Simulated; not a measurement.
**Pd, relaxed**

The start is Pd, a structure type of another compound, with these elements put in. Where does it settle when we relax cell and atoms, and what is it like there?

Program: an electronic-structure code. Level of theory: DFT, PBE, no spin polarisation, plane waves, PAW. These are calculated values, not measurements.

## (1) The system as given

Symmetry: Fm-3m, No. 225, cubic system. Conventional cell: a = 3.816 Å, b = 3.816 Å, c = 3.816 Å, α = 90.00°, β = 90.00°, γ = 90.00°. Around Pd (site symmetry m-3m) lie 12 Pd at 2.70 Å.

Structure file:

```cif
data_structure
_symmetry_space_group_name_H-M 'P 1'
_symmetry_Int_Tables_number 1
_cell_length_a 2.6981
_cell_length_b 2.6981
_cell_length_c 2.6981
_cell_angle_alpha 60.000
_cell_angle_beta 60.000
_cell_angle_gamma 60.000
_cell_volume 13.89
loop_
_atom_site_label
_atom_site_type_symbol
_atom_site_fract_x
_atom_site_fract_y
_atom_site_fract_z
_atom_site_occupancy
Pd1 Pd 0.00000 0.00000 0.00000 1
```

It starts from an earlier solution of the starting cell (checkpoint.read).

## (2) Relaxing

The input, input.yaml:

```yaml
crystal:
  lattice:
    - [0.0, 1.907877, 1.907877]
    - [1.907877, 0.0, 1.907877]
    - [1.907877, 1.907877, 0.0]
  atoms:
    - { symbol: Pd, position: [0.0, 0.0, 0.0] }
  symmetry: { tolerance: 0.0003 }
kpoints:
  mp_grid: { grid: [15, 15, 15], shift: [0, 0, 0] }
magnetization:
  spin_polarized: false
scf:
  occupations: { method: fermi_dirac }
  lower_state_search: "off"
hamiltonian:
  pseudopotentials: { kind: paw }
  xc: pbe
basis:
  ecutwfc: 420
  fft_grid_basis: typed
relax:
  max_steps: 60
  cell: { p_target: 0.0 }
  f_tol: 0.03
output:
  forces: true
  stress: true
  eigenvalues: true
  bader: true
  populations: true
  elf: true
  write_potential: true
  volumetric_format: npy
  dos:
    e_range: [-12, 8]
    de: 0.05
    projected: { site_lists: { Pd: [Pd] } }
checkpoint:
  read: saved_state
```

The run is started by

```
$ dft run input.yaml --threads 2 --pin off --max-ram 3584MiB --backend cpu --events-out ev --progress --plain --runs-dir out
```

Q: Predict the outcome of this session. Wanted: moves; energy gained; largest move; cell; volume; pressure at the end; character.

**Answer**, as computed:

| quantity | value |
| --- | --- |
| moves | 3 |
| energy gained | 88.7 meV/atom |
| largest move | 0.00 Å |
| space group (0.01 Å), before / after | Fm-3m / Fm-3m |
| cell | a = 2.789 Å, b = 2.789 Å, c = 2.789 Å, α = 60.00°, β = 60.00°, γ = 60.00° |
| volume | 15.35 Å³/atom (+10.5 %) |
| pressure at the end | -0.03 GPa |
| character | metal |
| density of states, mean within 0.25 eV of the Fermi level | 2.2 per eV per cell |

The volume grew by 10.5 %, and the atoms end where they began within the cell; the energy fell by 88.7 meV per atom. It is a metal; within 0.25 eV of the Fermi level the density of states averages 2.2 per eV per cell, mostly Pd d (93 %).

Against the measured lattice constant a of Pd, 3.8902 Å (293.15 K; quoted in “Dislocation healing during hydrogen absorption and desorption in palladium”, 2022, arxiv:2204.14071), the calculated 3.945 Å is off by +1.4 %. The calculation has no thermal expansion or zero-point motion, which count for tenths of a per cent.

Caveats: many states at the Fermi level without spin polarisation, so a magnetic state may lie lower.

**Sources of the measured values.**

From “Dislocation healing during hydrogen absorption and desorption in palladium”, 2022, arxiv:2204.14071, for a bulk crystal of Pd at 293.15 K: lattice constant a 3.8902 ± 0.0006 Å.

Time and hardware: the run behind this needed 5.4 s of wall time on 2 threads of Arm Neoverse V1. The host was shared, so the time is rough. The program was a development build.
